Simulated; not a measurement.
# InGa3N4: interstitial O, part 3 of 4

What does interstitial O do to the electrons of InGa3N4? The defect is relaxed in a supercell and its densities are compared with the perfect crystal's.

DFT PBE, scalar-relativistic, plane waves, PAW. Earlier steps stand in the parts before.

### Step 4. The neutral defect

File input.yaml:

```yaml
crystal:
  lattice:
    - [6.611212, 0.0, 0.0]
    - [-3.305606, 5.725478, 0.0]
    - [0.0, 0.0, 10.825164]
  atoms:
    - { symbol: In, position: [-0.0048090155, -0.0057535089, 1.0570460628], spin: 0.2 }
    - { symbol: In, position: [-0.0005569243, 0.4960772719, 0.9968468565] }
    - { symbol: In, position: [0.4921494457, -0.0024834945, 0.9962486936], spin: 0.2 }
    - { symbol: In, position: [0.4925084696, 0.4874290345, 0.9964323015] }
    - { symbol: Ga, position: [0.3463523962, 0.1693096617, 0.2700948799] }
    - { symbol: Ga, position: [0.3363556264, 0.664378688, 0.2577768987] }
    - { symbol: Ga, position: [0.8299303345, 0.1686910586, 0.2662591729] }
    - { symbol: Ga, position: [0.8298478676, 0.6534660403, 0.2660705928] }
    - { symbol: Ga, position: [0.3561837005, 0.174101903, 0.7327654742] }
    - { symbol: Ga, position: [0.3420578622, 0.666949049, 0.7391570181] }
    - { symbol: Ga, position: [0.8362943949, 0.1696915418, 0.7335085544] }
    - { symbol: Ga, position: [0.836038325, 0.6576364354, 0.7332747296] }
    - { symbol: Ga, position: [0.0080776985, -0.0001682527, 0.4996697248] }
    - { symbol: Ga, position: [0.0082488259, 0.4997914973, 0.4994664536] }
    - { symbol: Ga, position: [0.5061002387, -0.0043015256, 0.5000512846] }
    - { symbol: Ga, position: [0.5060534862, 0.5020886644, 0.4998328077] }
    - { symbol: "N", position: [0.3503427628, 0.1715077849, 0.0945979742], spin: 0.2 }
    - { symbol: "N", position: [0.3338754641, 0.6632484522, 0.0777098579] }
    - { symbol: "N", position: [0.8195618, 0.1712922157, 0.0866715804] }
    - { symbol: "N", position: [0.8198372265, 0.641360506, 0.0864907651] }
    - { symbol: "N", position: [0.3456210923, 0.1686852813, 0.5510480281] }
    - { symbol: "N", position: [0.3387255874, 0.6651434442, 0.5584778087] }
    - { symbol: "N", position: [0.8393207236, 0.1665431035, 0.552647797] }
    - { symbol: "N", position: [0.8390117366, 0.6639435983, 0.5524406902] }
    - { symbol: "N", position: [0.0017316786, -0.0030857725, 0.3159784393] }
    - { symbol: "N", position: [0.0063571991, 0.4992655363, 0.3194107355] }
    - { symbol: "N", position: [0.5014846778, -0.0076705935, 0.3209302918] }
    - { symbol: "N", position: [0.5012697175, 0.5012761389, 0.3207682717] }
    - { symbol: "N", position: [-0.0011606709, -0.0050591449, 0.7608961505] }
    - { symbol: "N", position: [0.0065828083, 0.4987073746, 0.794758257] }
    - { symbol: "N", position: [0.5108641903, 0.0004006873, 0.7936864825] }
    - { symbol: "N", position: [0.5109564227, 0.5019966701, 0.7937282688] }
    - { symbol: O, position: [0.1277631513, 0.0573204307, 0.8796810409], spin: 0.2 }
magnetization:
  spin_polarized: true
basis:
  ecutwfc: 420
  fft_grid_basis: typed
kpoints:
  mp_grid: { grid: [3, 3, 1] }
hamiltonian:
  xc: pbe
  pseudopotentials: { kind: paw }
scf:
  occupations: { method: gaussian, width: 0.05 }
output:
  forces: true
  stress: false
  eigenvalues: true
  bader: true
  write_density: true
  volumetric_format: npy
  populations: true
```

On the command line:

```bash
$ dft run input.yaml --threads 4 --pin off --max-ram 10240MiB --backend cpu --events-out ev --progress --plain --runs-dir out
```

The log of the run:

```text
Warning: RAYON_NUM_THREADS=4 ignored (pool sized by the plan → 4); use --threads N
Engine: dft, aarch64-unknown-linux-gnu
Pseudopotentials: kind: paw
Pseudopotential: In, paw, valence charge 13, recommended cutoff 420 eV (normal), In.paw
Pseudopotential: Ga, paw, valence charge 13, recommended cutoff 420 eV (normal), Ga.paw
Pseudopotential: N, paw, valence charge 5, recommended cutoff 420 eV (normal), N.paw
Pseudopotential: O, paw, valence charge 6, recommended cutoff 420 eV (normal), O.paw
Functional definition: PBE
  parameter kappa = 0.804
  parameter beta = 0.06672455060314922
  exchange = pbe_x(kappa = kappa, mu = beta*pi^2/3)
  correlation = pbe_c(beta = beta)
Crystal: 33 atoms, lattice volume = 409.758 Å³
Basis set: ecut = 420 eV, 8005 PW (Γ), exchange–correlation on 90×90×150 points (8 copies of the dense FFT grid, shifted against one another)
Bands: 181, of which v1, the nominal top of the filled ones, is band 147 counted from 1 (146 counted from 0)
Symmetry: 1 space group operations
Space group: P1 (ITA 1), of the structure as read, at distance tolerance 7.4e-5 Å
Magnetic group: BNS 1.1 (UNI 1), of the structure as read, at distance tolerance 7.4e-5 Å
k-points: 5 of 9 (time reversal used)
Non-local potential: In, projectors of the file, l = 0: 2, l = 1: 2, l = 2: 2, l = 3: 2
Non-local potential: Ga, projectors of the file, l = 0: 2, l = 1: 2, l = 2: 3, l = 3: 1
Non-local potential: N, projectors of the file, l = 0: 2, l = 1: 2, l = 2: 1
Non-local potential: O, projectors of the file, l = 0: 2, l = 1: 2, l = 2: 1
PAW form: soft (Blöchl's): semilocal exchange-correlation on the pseudo side does not see the compensation charge
PAW one-centre angular grid: In, 590 points (default); XC on 64 Gauss nodes
PAW one-centre angular grid: Ga, 590 points (default); XC on 64 Gauss nodes
PAW one-centre angular grid: N, 110 points (default); XC on 64 Gauss nodes
PAW one-centre angular grid: O, 110 points (default); XC on 64 Gauss nodes
Initial density: superposition of atomic densities (chi_scale 0.1, normalization cell, long waves kept (reshape's long-wave potential 0.43 eV rms))
Starting moments: Σ|m| = 0.8 μB on 4 of 33 sites
Initial wavefunctions: pseudopotential atomic-orbital guess
Functional: x = pbe(κ = 0.804, μ = 0.2195149727645171), c = pbe(β = 0.06672455060314922)
SCF iter   1: F=—  HF=-74518.096578 eV  |F-HF|=—  |Δ(HF+E_count)|=         —  Δρ=6.05e-2 (↑5.75e-2 ↓6.05e-2)  dr2=8.20e1  dr2_m=9.91e-2  M=0.442 μB ∫|m|=0.524 μB  β_m=0.30  ethr=3.10e-3  ⟨swp⟩=6.0  Hψ=6296  notcnv=0
preconditioner: auto → Kerker (q_TF=auto, 2.581 Å⁻¹)  [metal: Δε(μ)=0.057 eV  Ē_g=16.299 eV  σ=0.050 eV  W_gap=0.47  n_scr=134 (ndim 8)  ℏωp=31.5 eV  f_vac=0.000  D(μ)=9.36/eV (n_scr^D=54)]
spin=Collinear: Kerker preconditioning applied to the charge; magnetization (m = ρ↑ − ρ↓) channel mixes plain (no charge-response kernel on spin).
SCF iter   2: F=—  HF=-74508.339479 eV  |F-HF|=—  |Δ(HF+E_count)|=    9.76e0  Δρ=3.26e-2 (↑3.13e-2 ↓3.26e-2)  dr2=2.05e1  dr2_m=5.37e-2  M=0.200 μB ∫|m|=0.255 μB  β_m=0.30  ethr=3.10e-3  ⟨swp⟩=2.2  Hψ=3624  notcnv=0  defer=278
preconditioner: auto → Resta (q_TF=auto, 2.581 Å⁻¹)  ε∞=4.7  [insulator: Δε(μ)=0.050 eV  Ē_g=16.262 eV  σ=0.050 eV  W_gap=0.52  n_scr=134 (ndim 8)  ℏωp=31.5 eV  f_vac=0.000  D(μ)=5.22/eV (n_scr^D=22)  ε∞_Penn≈4.7]
spin=Collinear: Resta preconditioning applied to the charge; magnetization (m = ρ↑ − ρ↓) channel mixes plain (no charge-response kernel on spin).
SCF iter   3: F=—  HF=-74504.655442 eV  |F-HF|=—  |Δ(HF+E_count)|=    3.68e0  Δρ=1.80e-2 (↑1.74e-2 ↓1.80e-2)  dr2=5.72e0  dr2_m=4.04e-2  M=0.002 μB ∫|m|=0.105 μB  β_m=0.30  ethr=3.10e-3  ⟨swp⟩=2.8  Hψ=2476  notcnv=0  defer=252
SCF iter   4: F=—  HF=-74503.656164 eV  |F-HF|=—  |Δ(HF+E_count)|=   9.99e-1  Δρ=1.01e-2 (↑1.01e-2 ↓9.83e-3)  dr2=1.55e0  dr2_m=2.25e-2  M=0.000 μB ∫|m|=0.081 μB  β_m=0.30  ethr=1.94e-3  ⟨swp⟩=3.0  Hψ=2138  notcnv=0  defer=252
SCF iter   5: F=—  HF=-74503.375459 eV  |F-HF|=—  |Δ(HF+E_count)|=   2.81e-1  Δρ=4.05e-3 (↑3.83e-3 ↓4.05e-3)  dr2=1.83e-1  dr2_m=1.25e-2  M=0.000 μB ∫|m|=0.062 μB  β_m=0.30  ethr=5.28e-4  ⟨swp⟩=3.2  Hψ=2822  notcnv=0  defer=260
SCF iter   6: F=—  HF=-74503.383020 eV  |F-HF|=—  |Δ(HF+E_count)|=   7.56e-3  Δρ=2.63e-3 (↑2.58e-3 ↓2.63e-3)  dr2=6.10e-2  dr2_m=6.90e-3  M=0.000 μB ∫|m|=0.049 μB  β_m=0.30  ethr=6.22e-5  ⟨swp⟩=2.3  Hψ=3103  notcnv=0  defer=260
SCF iter   7: F=—  HF=-74503.395364 eV  |F-HF|=—  |Δ(HF+E_count)|=   1.23e-2  Δρ=1.47e-3 (↑1.47e-3 ↓1.02e-3)  dr2=8.58e-3  dr2_m=3.85e-3  M=0.000 μB ∫|m|=0.039 μB  β_m=0.30  ethr=2.08e-5  ⟨swp⟩=2.0  Hψ=3100  notcnv=0  defer=260
Mixer restart at iter 7: flushing history
spin-set hold released at iteration 7 (site moments contracting): the magnetisation degrees of freedom join the quasi-Newton model from the next iteration; the mixer history was flushed
SCF iter   8: F=—  HF=-74503.396133 eV  |F-HF|=—  |Δ(HF+E_count)|=   7.69e-4  Δρ=9.13e-4 (↑9.13e-4 ↓8.34e-4)  dr2=3.18e-3  dr2_m=2.17e-3  M=0.000 μB ∫|m|=0.031 μB  β_m=0.54  ethr=2.92e-6  ⟨swp⟩=2.0  Hψ=3016  notcnv=0  defer=260
SCF iter   9: F=—  HF=-74503.398647 eV  |F-HF|=—  |Δ(HF+E_count)|=   2.51e-3  Δρ=3.97e-4 (↑3.97e-4 ↓2.66e-4)  dr2=9.52e-4  dr2_m=2.51e-4  M=0.000 μB ∫|m|=0.014 μB  β_m=0.61  ethr=1.08e-6  ⟨swp⟩=2.0  Hψ=3020  notcnv=0  defer=260
SCF iter  10: F=—  HF=-74503.399309 eV  |F-HF|=—  |Δ(HF+E_count)|=   6.62e-4  Δρ=7.93e-5 (↑6.90e-5 ↓7.93e-5)  dr2=9.44e-5  dr2_m=6.87e-6  M=0.000 μB ∫|m|=0.003 μB  β_m=0.79  ethr=3.24e-7  ⟨swp⟩=2.0  Hψ=3020  notcnv=0  defer=260
SCF iter  11: F=—  HF=-74503.399442 eV  |F-HF|=—  |Δ(HF+E_count)|=   1.33e-4  Δρ=3.89e-5 (↑3.89e-5 ↓3.47e-5)  dr2=2.24e-5  dr2_m=5.15e-7  M=0.000 μB ∫|m|=0.000 μB  β_m=0.75  ethr=3.21e-8  ⟨swp⟩=2.0  Hψ=3336  notcnv=0  defer=260
SCF iter  12: F=—  HF=-74503.399445 eV  |F-HF|=—  |Δ(HF+E_count)|=   3.57e-6  Δρ=1.27e-5 (↑1.11e-5 ↓1.27e-5)  dr2=1.82e-6  dr2_m=1.89e-7  M=0.000 μB ∫|m|=0.000 μB  β_m=0.77  ethr=7.61e-9  ⟨swp⟩=2.0  Hψ=3020  notcnv=0  defer=260
SCF iter  13: F=—  HF=-74503.399446 eV  |F-HF|=—  |Δ(HF+E_count)|=   5.73e-7  Δρ=5.55e-6 (↑4.62e-6 ↓5.55e-6)  dr2=3.18e-7  dr2_m=3.74e-8  M=0.000 μB ∫|m|=0.000 μB  β_m=0.79  ethr=6.21e-10  ⟨swp⟩=2.0  Hψ=3020  notcnv=0  defer=260
SCF iter  14: F=—  HF=-74503.399446 eV  |F-HF|=—  |Δ(HF+E_count)|=   8.93e-8  Δρ=2.38e-6 (↑2.38e-6 ↓2.01e-6)  dr2=6.66e-8  dr2_m=5.38e-9  M=0.000 μB ∫|m|=0.000 μB  β_m=0.77  ethr=3.40e-11  ⟨swp⟩=12.8  Hψ=9330  notcnv=0
SCF iter  15: F=—  HF=-74503.399446 eV  |F-HF|=—  |Δ(HF+E_count)|=   1.09e-8  Δρ=5.71e-7 (↑5.01e-7 ↓5.71e-7)  dr2=4.44e-9  dr2_m=3.50e-10  M=0.000 μB ∫|m|=0.000 μB  β_m=0.88  ethr=2.26e-11  ⟨swp⟩=3.2  Hψ=4907  notcnv=0
SCF iter  16: F=-74503.399446 eV  HF=-74503.399446 eV  |F-HF|=1.30e-9  |Δ(HF+E_count)|=   3.71e-9  Δρ=3.92e-7 (↑3.92e-7 ↓3.73e-7)  dr2=2.55e-9  dr2_m=2.58e-11  M=0.000 μB ∫|m|=0.000 μB  ethr=1.51e-12  ⟨swp⟩=2.5  Hψ=3397  notcnv=0
SCF 1 converged in 16 iterations: F = -74503.399446 eV  dr2 = 2.55e-9
WARN: the starting moments were not kept: the SCF closed with an absolute magnetisation of 8.2e-6 μB, where they sum to 0.8 μB in size (4 sites). That is at most 0.1 of that sum. Measured as dr2_m measures the in/out step, that magnetisation stands 7.7e-12 eV from none, at or under the dr2_threshold of 1.0e-7 eV: it is no larger than a step whose dr2_m would equal this threshold. The system may hold no moment; this SCF shows only that its start led to no more than that. To try another start: raise the starting moments (crystal.atoms[].spin, magnetization.per_species, magnetization.initial_magnetization, or on a non-collinear deck that types none of these the spinor_matrix: blocks that start its atoms; where the total moment is fixed, keep their sum and leave initial_magnetization as it is; typed ones take the place of any that the run laid by itself, positive ones on a crystal's lanthanoids without a Hubbard term where scf.initial_density.shell_occupations: [] is typed) or, if the notice of its spin-set hold's release reads "site moments contracting" or "site moments show no strong build", lengthen the hold (scf.mixing.spin_hold: { on: { confirm: 4 } }). Each may lead to a state that holds a moment. A second SCF, from the converged charge density, with the starting moments and any scf.initial_density.shell_occupations laid on it anew, would have followed, and was not run: the deck does not ask for one (magnetization.retry_lost_moments is false, the default). To let it run, set magnetization.retry_lost_moments: true and run the deck again, where that key's refused combinations let it; where memory then withholds it, that run's warning says so.
SCF converged after 16 iterations
Magnetization: 0.0000 μB (147.0000 up, 147.0000 down)
Absolute magnetization: 0.0000 μB (∫|ρ↑−ρ↓|, with the PAW one-centre terms)
Spin contamination: 0.0000 ħ² per cell (⟨S²⟩ above its minimum at these occupations)
Per-site moments (μB) at R_I (Å): [(6.679248565674546e-10, 0.8433754164699109), (-8.633889827166098e-9, 0.8667122873885743), (6.099824275750185e-9, 0.8666424497545737), (-1.7707331230712223e-9, 0.8664373272795489), (8.056951540738342e-10, 0.7837172606169983), (-6.829080282165341e-9, 0.8040891809732875), (-7.517489994793915e-9, 0.8025815583489386), (-6.339814430225758e-9, 0.8024743037270919), (-2.3336841480018106e-8, 0.8118209375992488), (-3.2252820974431997e-9, 0.8068398284486445), (-3.107753993905942e-8, 0.8061157741772303), (-2.881062050957516e-8, 0.8062815403766368), (-4.935657011181567e-9, 0.8203886340113709), (-4.3721362543577345e-9, 0.8040304568181321), (-1.6448584132996334e-9, 0.7999228405602412), (-1.8352916613732424e-9, 0.7996826401749192), (-1.1344701252235746e-6, 0.7837172606169983), (2.24164896175275e-7, 0.8040891809732875), (3.048347107544577e-7, 0.8025815583489386), (2.4706875521042727e-7, 0.8024743037270919), (-9.636495074355683e-8, 0.8118209375992488), (4.227468913078256e-8, 0.8068398284486445), (8.681948335291066e-8, 0.8077437102820294), (8.522954040957928e-8, 0.8076302627429748), (2.3696937645341657e-8, 0.8203886340113709), (2.1422912467298466e-8, 0.8040304568181321), (2.0919785051983384e-8, 0.7999228405602412), (2.718774257683361e-8, 0.7996826401749192), (9.78663614070843e-7, 0.6116287037200876), (-3.623103175161321e-8, 0.8239350982554572), (1.3869681633137806e-7, 0.814406491637688), (4.860371062290665e-8, 0.8140575375126541), (-7.657816607020303e-7, 0.6116287037200876)]
Free energy (F): -74503.399446 eV
Harris-Foulkes:  -74503.399446 eV  (|F-HF|=1.30e-9)
Internal energy: -74503.399446 eV  (E = F + TS)
E sigma→0 (E₀):  -74503.399446 eV
Fermi energy:    10.110499 eV
--- Per-component energies (eV) ---
  E_band       = -131.620731
  E_kinetic    = 4629.819631
  E_local      = -29629.905714  (includes V_loc(G=0)·N_el)
  E_nonlocal   = 7404.749271
  E_hartree    = 13231.169778
  E_xc         = -2712.582869
  E_vxc        = -2396.654522  (∫ρ·V_xc dr)
  E_paw        = -42747.983974  (= ΣΔE_a)
  E_vpaw       = -6601.970410  (= ΣTr[D̂ρ^β])
  E_aug_tail   = 0.002867  (compensation charges beyond the density's cutoff)
  E_ewald      = -24678.668436
  E_smearing   = -0.000000  (= −TS)
  E_closure    = 0.000000  (closes the sum)
  Σ components = -74503.399446   (vs F -74503.399446, Δ=0.00e0)
--- Forces (eV/Å), atoms counted from 1 ---
  atom   1  In     0.02497913     0.01187043     0.01042843
  atom   2  In    -0.01092484     0.00055806     0.04589207
  atom   3  In     0.01157888     0.01322280     0.04548936
  atom   4  In     0.00854303    -0.00000243     0.03283972
  atom   5  Ga    -0.00796055    -0.01478517    -0.02626679
  atom   6  Ga    -0.00349428    -0.00239436    -0.00224503
  atom   7  Ga     0.00366223    -0.00034999    -0.01378276
  atom   8  Ga     0.00793490     0.00022112    -0.00610336
  atom   9  Ga    -0.03385393    -0.03869605     0.01580584
  atom  10  Ga     0.02039905    -0.00123452    -0.02495777
  atom  11  Ga     0.02314211    -0.02642583    -0.03721563
  atom  12  Ga     0.00582617     0.04177358    -0.04268753
  atom  13  Ga    -0.00214277    -0.01136895    -0.01344913
  atom  14  Ga    -0.01395404     0.00262767    -0.01441001
  atom  15  Ga     0.00619525     0.00874234    -0.01592344
  atom  16  Ga     0.00816361    -0.00182348    -0.00497942
  atom  17  N     -0.00637819    -0.00984951     0.00984442
  atom  18  N      0.00142895    -0.00153302    -0.01436149
  atom  19  N     -0.01672403     0.00218939    -0.01263717
  atom  20  N      0.00529310    -0.01057700     0.01333633
  atom  21  N      0.01224681     0.00647820     0.01164575
  atom  22  N     -0.00440135     0.00219592     0.01418543
  atom  23  N     -0.02205742     0.01156728     0.00109266
  atom  24  N      0.01105561    -0.01294377     0.00472255
  atom  25  N      0.00243520     0.00173804     0.02460743
  atom  26  N      0.00811212     0.00833905     0.00553944
  atom  27  N     -0.01034131    -0.00869533     0.00222702
  atom  28  N     -0.00173204     0.00512394     0.00595457
  atom  29  N      0.02181254    -0.01091098     0.02325112
  atom  30  N     -0.01875192     0.01981244     0.00630222
  atom  31  N     -0.02054141     0.01105721    -0.01452284
  atom  32  N     -0.03595748    -0.02877063     0.00386945
  atom  33  O      0.02640705     0.03284430    -0.03349720
  max |Σ_I F_I| component: 5.75e-6 eV/Å
--- Band table (eV; the first three rows and the last of 10) ---
[... 4 lines left out ...]
--- Löwdin populations: 33 sites ---
  site symbol       q [e]    m [muB]
     0     In     12.0057     0.0000
     1     In     12.0715    -0.0000
     2     In     12.0634     0.0000
     3     In     12.0639     0.0000
     4     Ga     12.2360     0.0000
     5     Ga     12.2203    -0.0000
     6     Ga     12.2361    -0.0000
     7     Ga     12.2359    -0.0000
     8     Ga     12.1908    -0.0000
     9     Ga     12.2543    -0.0000
    10     Ga     12.2542    -0.0000
    11     Ga     12.2530    -0.0000
    12     Ga     12.2324    -0.0000
    13     Ga     12.2371    -0.0000
    14     Ga     12.2378    -0.0000
    15     Ga     12.2379    -0.0000
    16      N      5.8461    -0.0000
    17      N      5.8321     0.0000
    18      N      5.8454     0.0000
    19      N      5.8460     0.0000
    20      N      5.7295    -0.0000
    21      N      5.7232     0.0000
    22      N      5.7282     0.0000
    23      N      5.7283     0.0000
    24      N      5.7301     0.0000
    25      N      5.7228     0.0000
    26      N      5.7252     0.0000
    27      N      5.7254     0.0000
    28      N      5.4243     0.0000
    29      N      5.7327    -0.0000
    30      N      5.7377     0.0000
    31      N      5.7377     0.0000
    32      O      6.4861    -0.0000
  spilling = 0.002276 (of n_electrons = 294.000000)
--- Bader charges: 33 sites ---
  site symbol  charge [e]  shift [e]    m [muB]
     0     In      1.5307     0.0052     0.0000
     1     In      1.4682     0.0029     0.0000
     2     In      1.4844     0.0026     0.0000
     3     In      1.4831     0.0027     0.0000
     4     Ga      1.5637     0.0111     0.0000
     5     Ga      1.5744     0.0102     0.0000
     6     Ga      1.5544     0.0103     0.0000
     7     Ga      1.5543     0.0104     0.0000
     8     Ga      1.6189     0.0108     0.0000
     9     Ga      1.5368     0.0100     0.0000
    10     Ga      1.5398     0.0112     0.0000
    11     Ga      1.5401     0.0110     0.0000
    12     Ga      1.5502     0.0095     0.0000
    13     Ga      1.5513     0.0106     0.0000
    14     Ga      1.5510     0.0109     0.0000
    15     Ga      1.5512     0.0109     0.0000
    16      N     -1.4858     0.0069     0.0000
    17      N     -1.4912     0.0055     0.0000
    18      N     -1.4912     0.0062     0.0000
    19      N     -1.4918     0.0062     0.0000
    20      N     -1.5427     0.0102     0.0000
    21      N     -1.5437     0.0105     0.0000
    22      N     -1.5486     0.0104     0.0000
    23      N     -1.5487     0.0104     0.0000
    24      N     -1.5513     0.0088     0.0000
    25      N     -1.5399     0.0107     0.0000
    26      N     -1.5418     0.0110     0.0000
    27      N     -1.5421     0.0109     0.0000
    28      N     -0.9333     0.0011     0.0000
    29      N     -1.4989     0.0072     0.0000
    30      N     -1.5016     0.0078     0.0000
    31      N     -1.5021     0.0077     0.0000
    32      O     -0.8981     0.0089     0.0000
  estimated error of the sums over rays = 5.5e-4 e
```

Wall time 2.3 min (4 threads of Arm Neoverse V2, shared host); peak memory 1.9 GiB.

Density of the defect cell less that of the perfect one in a lattice plane of the grid's cell (edges 6.61 and 10.83 Å, at 0.000 of the third edge), which holds In and Ga and N.

Ten even steps from ' ' (-10.04 e/Å³) to '@' (7.99 e/Å³):
```
--==++++++++++++++++++++++==
++####++++++++++++++++++++++
++****++++++++++++++++++++++
==++++++++++++++++++++++++++
****++++++++++++++++++++++**
**++++++++++++++++++++++++++
++++++++++++++++++++++++++++
++++++++++++++++++++++++++++
++++++++++++++++++++++++++++
==##++++++++====##++++++++==
++++++++++++++++++++++++++++
++++++++++++++++++++++++++++
++++++++++++++++++++++++++++
++++++++++++++++++++++++++++
++++++++++++++++++++++++++++
++++++++++++++++++++++++++++
++++++++++++++++++++++++++++
%%**++++++++++++++++++++++**
@@##++++++++++++++++++++++##
  --++++++++**++++++++++++--
```
Columns run along the first of these edges and rows up along the second, over one cell in 14 and 20 even steps from the bottom left corner. Atoms in the plane (fractional): In at (1.00, 0.06), In at (0.49, 1.00), Ga at (0.01, 0.50), Ga at (0.51, 0.50), N at (0.00, 0.32), N at (0.50, 0.32), N at (1.00, 0.76), N at (0.51, 0.79).

(Continued in part 4 of 4.)
